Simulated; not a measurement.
# NaB: from a guess to a relaxed structure

The task: take a trial cell of NaB to zero force and stress.

Method: DFT PBE, scalar-relativistic, plane waves, PAW.

**1. Starting point**

The structure is orthorhombic, space group Pmmn (No. 59). Conventional cell: a = 2.859 Å, b = 4.727 Å, c = 10.432 Å, α = 90.00°, β = 90.00°, γ = 90.00°. Around Na (site symmetry mm2) lie 10 Na at 2.86 to 3.16 Å and 2 B at 3.08 Å. Around Na (site symmetry mm2) lie 6 Na at 2.86 to 3.16 Å and 6 B at 2.96 to 2.98 Å. Around B (site symmetry mm2) lie 10 B at 2.69 to 2.86 Å and 2 Na at 2.98 Å. Around B (site symmetry mm2) lie 6 B at 2.69 to 2.86 Å and 6 Na at 2.96 to 3.08 Å.

Structure file:

```xyz
8
Lattice="2.8586 0.0000 0.0000 0.0000 4.7272 0.0000 0.0000 0.0000 10.4318" Properties=species:S:1:pos:R:3 pbc="T T T"
Na    0.0000    0.0000    0.5841
Na    1.4293    0.0000    8.1966
Na    0.0000    2.3636    2.2352
Na    1.4293    2.3636    9.8478
B     0.0000    0.0000    5.5861
B     1.4293    0.0000    3.3100
B     0.0000    2.3636    7.1219
B     1.4293    2.3636    4.8458
```

The cell is invented: species swapped into a database cell of MgTi (Pmmn, No. 59), with Na on the Mg sites and B on the Ti sites. Lengths come from tabulated atomic sizes and are only a guess.

**2. Probe: one point on a coarse mesh**

Input file input.yaml:

```yaml
crystal:
  lattice:
    - [2.85855125, 0.0, 0.0]
    - [0.0, 4.72723456, 0.0]
    - [0.0, 0.0, 10.43183173]
  atoms:
    - { symbol: Na, position: [0.0, 0.0, 0.05599] }
    - { symbol: Na, position: [0.5, 0.0, 0.78572901] }
    - { symbol: Na, position: [0.0, 0.5, 0.21427099] }
    - { symbol: Na, position: [0.5, 0.5, 0.94401] }
    - { symbol: B, position: [0.0, 0.0, 0.53548202] }
    - { symbol: B, position: [0.5, 0.0, 0.31729503] }
    - { symbol: B, position: [0.0, 0.5, 0.68270497] }
    - { symbol: B, position: [0.5, 0.5, 0.46451798] }
basis:
  ecutwfc: 420
kpoints:
  mp_grid: { grid: [6, 4, 2] }
hamiltonian:
  xc: pbe
scf:
  occupations: { method: gaussian, width: 0.1 }
  lower_state_search: "off"
output:
  forces: true
  stress: true
  eigenvalues: true
```

Run with:

```console
$ dft run input.yaml --threads 1 --pin off --max-ram 2560MiB --backend cpu --events-out ev --progress --plain --runs-dir out
```

The log of the run, cut to the lines that bear on the results:

```text
Warning: RAYON_NUM_THREADS=1 ignored (pool sized by the plan → 1); use --threads N
[...]
Pseudopotentials: kind: paw
Pseudopotential: Na, paw, valence charge 9, recommended cutoff 420 eV (normal), Na.paw
Pseudopotential: B, paw, valence charge 3, recommended cutoff 420 eV (normal), B.paw
Functional definition: PBE
[...]
Crystal: 8 atoms, lattice volume = 140.966 Å³
Basis set: ecut = 420 eV, 2753 PW (Γ), exchange–correlation on 40×64×144 points (8 copies of the dense FFT grid, shifted against one another)
Bands: 32, of which v1, the nominal top of the filled ones, is band 24 counted from 1 (23 counted from 0)
Symmetry: 8 space group operations
Space group: Pmmn (ITA 59), of the structure as read, at distance tolerance 5.2e-5 Å
[...]
Entropy (-TS):   -0.025152 eV (-3.144 meV/atom)
Fermi energy:    4.010525 eV
[...]
--- Forces (eV/Å), atoms counted from 1 ---
  atom   1  Na     0.00000000     0.00000000     0.97515654
  atom   2  Na     0.00000000     0.00000000    -1.45475223
  atom   3  Na     0.00000000     0.00000000     1.45475223
  atom   4  Na     0.00000000     0.00000000    -0.97515654
  atom   5  B      0.00000000     0.00000000    -0.98577245
  atom   6  B      0.00000000     0.00000000     1.67239985
  atom   7  B      0.00000000     0.00000000    -1.67239985
  atom   8  B      0.00000000     0.00000000     0.98577245
[...]
--- Stress (GPa, compression-positive) ---
       -3.641198       0.000000       0.000000
        0.000000      -3.491928       0.000000
        0.000000       0.000000      -9.100408
  P = ⅓ Tr σ = -5.4112 GPa (-54.112 kbar)
--- Band table (eV; the first three rows and the last of 24) ---
[...]
```

Run time: 11 s. Hardware: 1 thread of Arm Neoverse N1, shared host; peak memory 0.37 GiB.

From the probe: pressure -5.4 GPa, largest force 1.67 eV/Å, gap on this mesh none (metal). A guess like this is first relaxed loosely on the coarse mesh.

[end of part 1 of 3]
